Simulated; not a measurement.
**NbMo3S8: a closer look at a trial structure**

This session takes a relaxed cell of NbMo3S8 and sets out to compute bands, density of states and charges, tighten the relaxation and compute its phonons.

Program: an electronic-structure code. Level of theory: DFT PBE, scalar-relativistic, plane waves, PAW. These are calculated values, not measurements.

1 further run of the same task is left out (set aside as unsound or not needed). Runs told in other sessions of the task aren't counted.

### 1 Starting point

The structure is trigonal, space group P-3m1 (No. 164). The conventional cell has a = 3.256 Å, b = 3.256 Å, c = 26.687 Å, α = 90.00°, β = 90.00°, γ = 120.00°. Nb (site symmetry -3m) has 6 S at 2.46 Å in its first shell of neighbours. Mo (site symmetry 3m) is surrounded by 6 S at 2.44 Å. Mo (site symmetry -3m) is surrounded by 6 S at 2.44 Å. S (site symmetry 3m) has 3 Mo at 2.44 Å in its first shell of neighbours. Around S (site symmetry 3m) lie 3 Nb at 2.46 Å.

Structure file:

```
CELL_PARAMETERS angstrom
3.25589 0.00000 0.00000
-1.62795 2.81969 0.00000
0.00000 0.00000 26.68696
ATOMIC_POSITIONS crystal
Nb 0.00000 0.00000 0.00000
Mo 0.00000 0.00000 0.74970
Mo 0.00000 0.00000 0.25030
Mo 0.00000 0.00000 0.50000
S 0.33333 0.66667 0.80775
S 0.33333 0.66667 0.05972
S 0.33333 0.66667 0.30840
S 0.33333 0.66667 0.55808
S 0.66667 0.33333 0.94028
S 0.66667 0.33333 0.19225
S 0.66667 0.33333 0.44192
S 0.66667 0.33333 0.69160
```

The cell was relaxed beforehand at this level, from a generated guess; it is a trial structure. At a tolerance of 0.05 Å it has space group P-3m1 (No. 164); it has 20.42 Å³/atom, an uncorrected energy of -0.70 eV/atom over the elements.

### 2 Bands, states and charges

Input file input.yaml:

```yaml
crystal:
  lattice:
    - [3.2558921928, 0.0, 0.0]
    - [-1.6279460964, 2.819685351, 0.0]
    - [0.0, 0.0, 26.6869616448]
  atoms:
    - { symbol: Nb, position: [0.0, 0.0, 0.0] }
    - { symbol: Mo, position: [0.0, 0.0, 0.7497043735] }
    - { symbol: Mo, position: [0.0, 0.0, 0.2502956265] }
    - { symbol: Mo, position: [0.0, 0.0, 0.5] }
    - { symbol: S, position: [0.3333333333, 0.6666666667, 0.8077541455] }
    - { symbol: S, position: [0.3333333333, 0.6666666667, 0.0597238882] }
    - { symbol: S, position: [0.3333333333, 0.6666666667, 0.3083973988] }
    - { symbol: S, position: [0.3333333333, 0.6666666667, 0.5580773679] }
    - { symbol: S, position: [0.6666666667, 0.3333333333, 0.9402761118] }
    - { symbol: S, position: [0.6666666667, 0.3333333333, 0.1922458545] }
    - { symbol: S, position: [0.6666666667, 0.3333333333, 0.4419226321] }
    - { symbol: S, position: [0.6666666667, 0.3333333333, 0.6916026012] }
basis:
  ecutwfc: 420
kpoints:
  mp_grid: { grid: [12, 12, 2] }
  band_path:
    path:
      - [[0.0, 0.0, 0.0], [0.5, 0.0, 0.0], [0.33333333, 0.33333333, 0.0], [0.0, 0.0, 0.0], [0.0, 0.0, 0.5], [0.5, 0.0, 0.5], [0.33333333, 0.33333333, 0.5], [0.0, 0.0, 0.5]]
      - [[0.5, 0.0, 0.5], [0.5, 0.0, 0.0]]
      - [[0.33333333, 0.33333333, 0.5], [0.33333333, 0.33333333, 0.0]]
    npoints: 10
hamiltonian:
  xc: pbe
scf:
  occupations: { method: gaussian, width: 0.1 }
  n_extra_bands: 30
output:
  forces: true
  stress: true
  eigenvalues: true
  populations: true
  dos: { projected: true, de: 0.02, nscf_kmesh: { grid: [15, 15, 3] } }
  bader: false
```

On the command line:

```console
$ dft run input.yaml --threads 4 --pin off --max-ram 8192MiB --backend cpu --events-out ev --progress --plain --runs-dir out
```

Output:

```text
Warning: RAYON_NUM_THREADS=4 ignored (pool sized by the plan → 4); use --threads N
scf.n_extra_bands = 30 over 52 filled bands (N_el = 103.0): the run solves 82 bands
Engine: dft, x86_64-unknown-linux-gnu
Pseudopotentials: kind: paw
Pseudopotential: Nb, paw, valence charge 13, recommended cutoff 420 eV (normal), Nb.paw
Pseudopotential: Mo, paw, valence charge 14, recommended cutoff 420 eV (normal), Mo.paw
Pseudopotential: S, paw, valence charge 6, recommended cutoff 420 eV (normal), S.paw
Functional definition: PBE
  parameter kappa = 0.804
  parameter beta = 0.06672455060314922
  exchange = pbe_x(kappa = kappa, mu = beta*pi^2/3)
  correlation = pbe_c(beta = beta)
Crystal: 12 atoms, lattice volume = 245.002 Å³
Basis set: ecut = 420 eV, 4865 PW (Γ), exchange–correlation on 48×48×360 points (8 copies of the dense FFT grid, shifted against one another)
Bands: 82, of which v1, the nominal top of the filled ones, is band 52 counted from 1 (51 counted from 0)
Symmetry: 12 space group operations
Space group: P-3m1 (ITA 164), of the structure as read, at distance tolerance 6.3e-5 Å
k-points: 38 of 288
Non-local potential: Nb, projectors of the file, l = 0: 3, l = 1: 2, l = 2: 2, l = 3: 1
Non-local potential: Mo, projectors of the file, l = 0: 3, l = 1: 2, l = 2: 2, l = 3: 1
Non-local potential: S, projectors of the file, l = 0: 2, l = 1: 2, l = 2: 2
PAW form: soft (Blöchl's): semilocal exchange-correlation on the pseudo side does not see the compensation charge
PAW one-centre angular grid: Nb, 590 points (default); XC on 64 Gauss nodes
PAW one-centre angular grid: Mo, 590 points (default); XC on 64 Gauss nodes
PAW one-centre angular grid: S, 110 points (default); XC on 64 Gauss nodes
Initial density: superposition of atomic densities (neutral atoms: chi_scale 0, normalization atom), corrected by the library's trained network
Initial wavefunctions: pseudopotential atomic-orbital guess
Functional: x = pbe(κ = 0.804, μ = 0.2195149727645171), c = pbe(β = 0.06672455060314922)
SCF iter   1: F=—  HF=-26645.324284 eV  |F-HF|=—  |Δ(HF+E_count)|=         —  Δρ=6.63e-3  dr2=1.42e0  ethr=1.77e-3  ⟨swp⟩=5.9  Hψ=13168  notcnv=0  defer=244
preconditioner: auto → LDOS  [metal: Δε(μ)=0.036 eV  Ē_g=10.359 eV  σ=0.100 eV  W_gap=0.20  n_scr=62 (ndim 8)  ℏωp=20.0 eV  f_vac=0.080  D(μ)=7.59/eV (n_scr^D=62)  β→1.0]
SCF iter   2: F=—  HF=-26645.309486 eV  |F-HF|=—  |Δ(HF+E_count)|=   1.48e-2  Δρ=2.56e-3  dr2=5.38e-2  ethr=1.38e-3  ⟨swp⟩=1.0  Hψ=3610  notcnv=0  defer=358
SCF iter   3: F=—  HF=-26645.306387 eV  |F-HF|=—  |Δ(HF+E_count)|=   3.10e-3  Δρ=1.22e-3  dr2=5.49e-3  ethr=5.23e-5  ⟨swp⟩=2.1  Hψ=3351  notcnv=0  defer=427
SCF iter   4: F=—  HF=-26645.304996 eV  |F-HF|=—  |Δ(HF+E_count)|=   1.39e-3  Δρ=1.31e-4  dr2=2.31e-4  ethr=5.33e-6  ⟨swp⟩=2.0  Hψ=3446  notcnv=0  defer=427
SCF iter   5: F=—  HF=-26645.304966 eV  |F-HF|=—  |Δ(HF+E_count)|=   2.98e-5  Δρ=3.38e-5  dr2=9.73e-6  ethr=2.24e-7  ⟨swp⟩=2.1  Hψ=3388  notcnv=0  defer=427
SCF iter   6: F=—  HF=-26645.304618 eV  |F-HF|=—  |Δ(HF+E_count)|=   3.49e-4  Δρ=5.73e-6  dr2=2.29e-7  ethr=9.45e-9  ⟨swp⟩=1.5  Hψ=2350  notcnv=0  defer=427
SCF iter   7: F=-26645.304618 eV  HF=-26645.304618 eV  |F-HF|=1.26e-8  |Δ(HF+E_count)|=   3.77e-8  Δρ=1.49e-6  dr2=1.75e-8  ethr=9.71e-11  ⟨swp⟩=14.6  Hψ=17264  notcnv=0
SCF 1 converged in 7 iterations: F = -26645.304618 eV  dr2 = 1.75e-8
NSCF: frozen V_eff on 93 k-points
NSCF: frozen V_eff on 73 k-points
SCF converged after 7 iterations
Free energy (F): -26645.304618 eV
Harris-Foulkes:  -26645.304618 eV  (|F-HF|=1.26e-8)
Internal energy: -26645.268947 eV  (E = F + TS)
E sigma→0 (E₀):  -26645.286782 eV
Entropy (-TS):   -0.035671 eV (-2.973 meV/atom)
Fermi energy:    9.029278 eV
--- Per-component energies (eV) ---
  E_band       = -790.431638
  E_kinetic    = 2568.050719
  E_local      = -8926.727305  (includes V_loc(G=0)·N_el)
  E_nonlocal   = 773.256862
  E_hartree    = 3484.557316
  E_xc         = -1501.609837
  E_vxc        = -1597.800763  (∫ρ·V_xc dr)
  E_paw        = -17477.771827  (= ΣΔE_a)
  E_vpaw       = -576.321416  (= ΣTr[D̂ρ^β])
  E_aug_tail   = 0.000158  (compensation charges beyond the density's cutoff)
  E_ewald      = -5565.025032
  E_smearing   = -0.035671  (= −TS)
  E_closure    = -0.000000  (closes the sum)
  Σ components = -26645.304618   (vs F -26645.304618, Δ=0.00e0)
--- Forces (eV/Å), atoms counted from 1 ---
  atom   1  Nb     0.00000000    -0.00000000     0.00000000
  atom   2  Mo     0.00000000     0.00000000    -0.00157535
  atom   3  Mo     0.00000000    -0.00000000     0.00157535
  atom   4  Mo     0.00000000    -0.00000000     0.00000000
  atom   5  S      0.00000000    -0.00000000     0.00076482
  atom   6  S      0.00000000     0.00000000     0.00704161
  atom   7  S      0.00000000    -0.00000000    -0.00035940
  atom   8  S      0.00000000    -0.00000000     0.00036537
  atom   9  S      0.00000000    -0.00000000    -0.00704161
  atom  10  S     -0.00000000     0.00000000    -0.00076482
  atom  11  S     -0.00000000     0.00000000    -0.00036537
  atom  12  S     -0.00000000     0.00000000     0.00035940
  max |Σ_I F_I| component: 4.63e-18 eV/Å
--- Stress (GPa, compression-positive) ---
       -0.011610       0.000000       0.000000
        0.000000      -0.011610       0.000000
        0.000000       0.000000      -0.000017
  P = ⅓ Tr σ = -0.0077 GPa (-0.077 kbar)
--- Band table (eV; the first three rows and the last of 38) ---
  k-point 0: bands = ["-52.8048", "-52.8004", "-52.8004", "-46.4560", "-26.8097", "-26.8097", "-26.8058", "-26.8058", "-26.8058", "-26.8058", "-26.8056", "-26.8000", "-26.8000", "-22.5467", "-22.3755", "-22.3755", "-5.6207", "-5.5853", "-5.5567", "-5.1598", "-4.4709", "-4.4082", "-4.3676", "-4.0209", "2.6847", "2.8687", "2.9925", "3.3550", "5.0404", "5.0404", "5.0460", "5.0460", "5.0464", "5.0464", "5.7824", "5.8464", "5.8464", "6.3029", "6.3604", "7.0026", "8.0712", "8.0712", "8.0764", "8.0764", "8.0766", "8.0766", "8.1796", "8.5576", "8.6129", "8.6129", "8.6283", "8.6283", "8.6360", "8.6360", "8.6911", "8.9381", "8.9381", "9.2480", "9.2480", "9.2779", "12.1709", "12.1709", "12.2022", "12.2022", "12.2247", "12.2247", "12.9112", "12.9112", "14.8019", "14.8588", "14.9243", "14.9654", "15.1309", "15.5681", "15.5955", "16.3948", "17.0685", "17.9858", "17.9895", "18.4822", "18.4822", "18.5096"]
  k-point 1: bands = ["-52.8048", "-52.8004", "-52.8004", "-46.4560", "-26.8097", "-26.8097", "-26.8058", "-26.8058", "-26.8058", "-26.8058", "-26.8056", "-26.8000", "-26.8000", "-22.5467", "-22.3755", "-22.3755", "-5.6200", "-5.5871", "-5.5555", "-5.1599", "-4.4661", "-4.4185", "-4.3619", "-4.0210", "2.7049", "2.8104", "3.0464", "3.3380", "5.0404", "5.0404", "5.0460", "5.0460", "5.0464", "5.0464", "5.8464", "5.8464", "5.9084", "5.9779", "6.7286", "6.8157", "8.0712", "8.0712", "8.0764", "8.0764", "8.0766", "8.0766", "8.2783", "8.4262", "8.6130", "8.6130", "8.6279", "8.6279", "8.6363", "8.6363", "8.7445", "8.9381", "8.9381", "9.2480", "9.2480", "9.2763", "12.1714", "12.1714", "12.2010", "12.2010", "12.2254", "12.2254", "12.9112", "12.9112", "14.7980", "14.8585", "14.9201", "14.9719", "15.2397", "15.2680", "16.0303", "16.0569", "17.4098", "17.4877", "18.3604", "18.4683", "18.4832", "18.4832"]
  k-point 2: bands = ["-52.8029", "-52.7985", "-52.7985", "-46.4528", "-26.8298", "-26.8259", "-26.8259", "-26.8143", "-26.8104", "-26.8104", "-26.8017", "-26.7961", "-26.7961", "-22.5398", "-22.4080", "-22.3827", "-5.5203", "-5.4852", "-5.4566", "-5.0571", "-4.4428", "-4.3820", "-4.3432", "-3.9982", "2.8143", "2.9942", "3.1193", "3.4868", "4.6373", "4.7235", "4.7543", "5.0967", "5.1027", "5.1034", "5.3551", "5.9002", "6.2142", "6.5726", "6.6932", "7.1914", "7.3893", "7.4116", "7.4308", "7.6504", "7.6596", "7.6631", "8.0088", "8.1402", "8.3460", "8.3914", "8.3971", "8.9004", "9.0264", "9.0385", "9.0439", "9.0931", "9.1179", "9.2951", "9.7836", "9.7966", "11.8552", "11.8741", "11.8844", "12.1092", "12.1426", "12.1714", "12.6162", "12.8794", "15.1465", "15.2452", "15.3209", "15.3826", "15.6407", "16.0071", "16.0411", "16.7396", "17.2996", "17.8187", "18.0462", "18.1268", "18.3406", "18.4798"]
  k-point 37: bands = ["-52.7737", "-52.7693", "-52.7693", "-46.4015", "-27.0135", "-27.0135", "-27.0096", "-27.0096", "-27.0096", "-27.0096", "-26.7399", "-26.7342", "-26.7342", "-22.7010", "-22.7010", "-22.4300", "-3.6852", "-3.6852", "-3.6805", "-3.6805", "-3.6754", "-3.6754", "-3.2940", "-3.2940", "3.5974", "3.5974", "3.6037", "3.6037", "3.6081", "3.6081", "3.8058", "3.8430", "3.8792", "4.0837", "4.0837", "4.3078", "5.2340", "5.2340", "5.2508", "5.2508", "5.2659", "5.2659", "5.4320", "5.4885", "5.5608", "5.6783", "5.6783", "5.9009", "9.4877", "9.4877", "9.5749", "9.5749", "9.5865", "9.5922", "9.5924", "9.6798", "9.6798", "10.4845", "10.4845", "10.9148", "11.9938", "11.9938", "12.1355", "12.1355", "12.3369", "12.3369", "13.3031", "13.3031", "15.2070", "15.3494", "16.1398", "16.2704", "16.7915", "16.7915", "17.0149", "17.0149", "17.6037", "17.6037", "17.6665", "17.7123", "18.0240", "18.0240"]
--- Löwdin populations: 12 sites ---
  site symbol       q [e]
     0     Nb     12.6164
     1     Mo     13.6034
     2     Mo     13.6034
     3     Mo     13.6037
     4      S      6.0983
     5      S      6.1074
     6      S      6.1037
     7      S      6.1033
     8      S      6.1074
     9      S      6.0983
    10      S      6.1033
    11      S      6.1037
  spilling = 0.007260 (of n_electrons = 103.000000)
```

Run time: 67 s. Hardware: 4 threads of Intel Xeon at 2.50GHz (Skylake/Cascade Lake), shared host; peak memory 1.5 GiB.

Site by site:

| atom | Löwdin electrons |
| --- | --- |
| Nb1 | 12.62 |
| Mo2 | 13.60 |
| Mo3 | 13.60 |
| Mo4 | 13.60 |
| S5 | 6.10 |
| S6 | 6.11 |
| S7 | 6.10 |
| S8 | 6.10 |
| S9 | 6.11 |
| S10 | 6.10 |
| S11 | 6.10 |
| S12 | 6.10 |

The Löwdin counts miss 0.75 of the 103 electrons, which the atomic orbitals do not span, so they are no charges.


```
point  band 49  band 50  band 51  band 52  band 53  band 54  band 55  band 56
    Γ    -0.42    -0.42    -0.40    -0.40    -0.39    -0.39    -0.34    -0.09
    M    -1.70    -1.68    -1.30    -1.19     0.84     0.84     0.84     1.61
    K     0.46     0.46     0.56     0.56     0.56     0.56     0.56     0.65
    Γ    -0.42    -0.42    -0.40    -0.40    -0.39    -0.39    -0.34    -0.09
    A    -0.42    -0.42    -0.40    -0.40    -0.39    -0.39    -0.28    -0.09
    L    -1.71    -1.68    -1.30    -1.19     0.84     0.84     0.84     1.61
    H     0.46     0.46     0.55     0.55     0.56     0.56     0.56     0.65
    A    -0.42    -0.42    -0.40    -0.40    -0.39    -0.39    -0.28    -0.09
    L    -1.71    -1.68    -1.30    -1.19     0.84     0.84     0.84     1.61
    M    -1.70    -1.68    -1.30    -1.19     0.84     0.84     0.84     1.61
    H     0.46     0.46     0.55     0.55     0.56     0.56     0.56     0.65
    K     0.46     0.46     0.56     0.56     0.56     0.56     0.56     0.65
```

States per cell in windows of 1 eV, from dos.tsv and pdos.tsv (zero at the Fermi level):

```
from  to  total  Nb 4d  Mo 4d  S 3p
  -6  -5   9.85   0.46   2.48  6.23
  -5  -4  11.68   0.74   3.05  7.07
  -4  -3  11.12   1.10   2.56  6.79
  -3  -2   9.78   0.43   1.44  7.41
  -2  -1   5.35   0.29   1.67  3.19
  -1   0   5.35   0.67   2.45  2.04
   0   1   9.23   0.81   4.99  3.21
   1   2   5.78   1.12   3.14  1.28
   2   3   7.63   1.44   2.75  2.73
   3   4   7.54   1.16   2.34  3.06
   4   5   2.44   0.66   0.39  0.80
   5   6   1.61   0.14   0.05  0.17
```

Below -6 eV lie 50 or so more states.

### 3 Changed: starting moments, mp_grid.grid [18, 18, 3], hubbard.sites [{species: Nb, l: d, u_eff: 1.0}], hubbard.double_counting fll, spin_polarized true

Input file input.yaml:

```yaml
crystal:
  lattice:
    - [3.2558921928, 0.0, 0.0]
    - [-1.6279460964, 2.819685351, 0.0]
    - [0.0, 0.0, 26.6869616448]
  atoms:
    - { symbol: Nb, position: [0.0, 0.0, 0.0], spin: 0.2 }
    - { symbol: Mo, position: [0.0, 0.0, 0.7497043735], spin: 0.2 }
    - { symbol: Mo, position: [0.0, 0.0, 0.2502956265], spin: 0.2 }
    - { symbol: Mo, position: [0.0, 0.0, 0.5], spin: 0.2 }
    - { symbol: S, position: [0.3333333333, 0.6666666667, 0.8077541455], spin: 0.2 }
    - { symbol: S, position: [0.3333333333, 0.6666666667, 0.0597238882], spin: 0.2 }
    - { symbol: S, position: [0.3333333333, 0.6666666667, 0.3083973988], spin: 0.2 }
    - { symbol: S, position: [0.3333333333, 0.6666666667, 0.5580773679], spin: 0.2 }
    - { symbol: S, position: [0.6666666667, 0.3333333333, 0.9402761118], spin: 0.2 }
    - { symbol: S, position: [0.6666666667, 0.3333333333, 0.1922458545], spin: 0.2 }
    - { symbol: S, position: [0.6666666667, 0.3333333333, 0.4419226321], spin: 0.2 }
    - { symbol: S, position: [0.6666666667, 0.3333333333, 0.6916026012], spin: 0.2 }
basis:
  ecutwfc: 420
kpoints:
  mp_grid: { grid: [18, 18, 3] }
hamiltonian:
  xc: pbe
  hubbard: { sites: [{ species: Nb, l: d, u_eff: 1.0 }], double_counting: fll }
scf:
  occupations: { method: gaussian, width: 0.1 }
output:
  forces: true
  eigenvalues: true
  stress: true
magnetization:
  spin_polarized: true
```

On the command line:

```console
$ dft run input.yaml --threads 4 --pin off --max-ram 8192MiB --backend cpu --events-out ev --progress --plain --runs-dir out
```

Output, shortened:

```text
Warning: RAYON_NUM_THREADS=4 ignored (pool sized by the plan → 4); use --threads N
Nb: projections on atomic orbitals take those of the free atom [Ar 3d10] 4s2 4p6 4d4 5s1, of charge +0.00 (hamiltonian.pseudopotentials.projection_atoms); the dataset's partial waves leave at most 4.9e-6 of an orbital's norm unspanned inside its sphere
Mo: projections on atomic orbitals take those of the free atom [Ar 3d10] 4s2 4p6 4d5 5s1, of charge +0.00 (hamiltonian.pseudopotentials.projection_atoms); the dataset's partial waves leave at most 6.0e-6 of an orbital's norm unspanned inside its sphere
[...]
WARN: the starting moments were not kept: the SCF closed with an absolute magnetisation of 1.0e-5 μB, where they sum to 2.4 μB in size (12 sites). That is at most 0.1 of that sum. Measured as dr2_m measures the in/out step, that magnetisation stands 1.2e-11 eV from none, at or under the [...]
  atom   3  Mo    -0.00000000    -0.00000000     0.00933051
  atom   4  Mo     0.00000000     0.00000000     0.00000000
  atom   5  S      0.00000000    -0.00000000     0.01208332
  atom   6  S      0.00000000     0.00000000     0.01795773
  atom   7  S      0.00000000    -0.00000000    -0.00444584
  atom   8  S      0.00000000    -0.00000000    -0.00036332
[...]
--- Stress (GPa, compression-positive) ---
        0.034761      -0.000000      -0.000000
        0.000000       0.034761       0.000000
        0.000000       0.000000       0.109481
  P = ⅓ Tr σ = 0.0597 GPa (0.597 kbar)
--- Band table (eV; the first three rows and the last of 202) ---
[...]
Occupation matrices written to <dir>
```

Wall time 4.9 min (4 threads of Intel Xeon at 2.50GHz (Skylake/Cascade Lake), shared host); peak memory 3 GiB.

| run | ending | energy change | pressure (GPa) | gap (eV) | force (eV/Å) | cycles | time |
| --- | --- | --- | --- | --- | --- | --- | --- |
| step 2 | converged | 0 | 0.0 | 0.00 | 0.01 | 7 | 67 s |
| variant | converged | +99.4 meV/atom (Hubbard term changed: no physical gain or loss) | 0.1 | 0.00 | 0.02 | 24 | 4.9 min |

Changing the spin polarisation, k-point mesh, Hubbard U and double counting of the Hubbard term moves the energy by +99.4 meV/atom. The moments died out, so spin adds nothing to this shift. The U term adds an energy of its own, so the shift says nothing about which run is better.

(Part 1 of 3 ends here.)
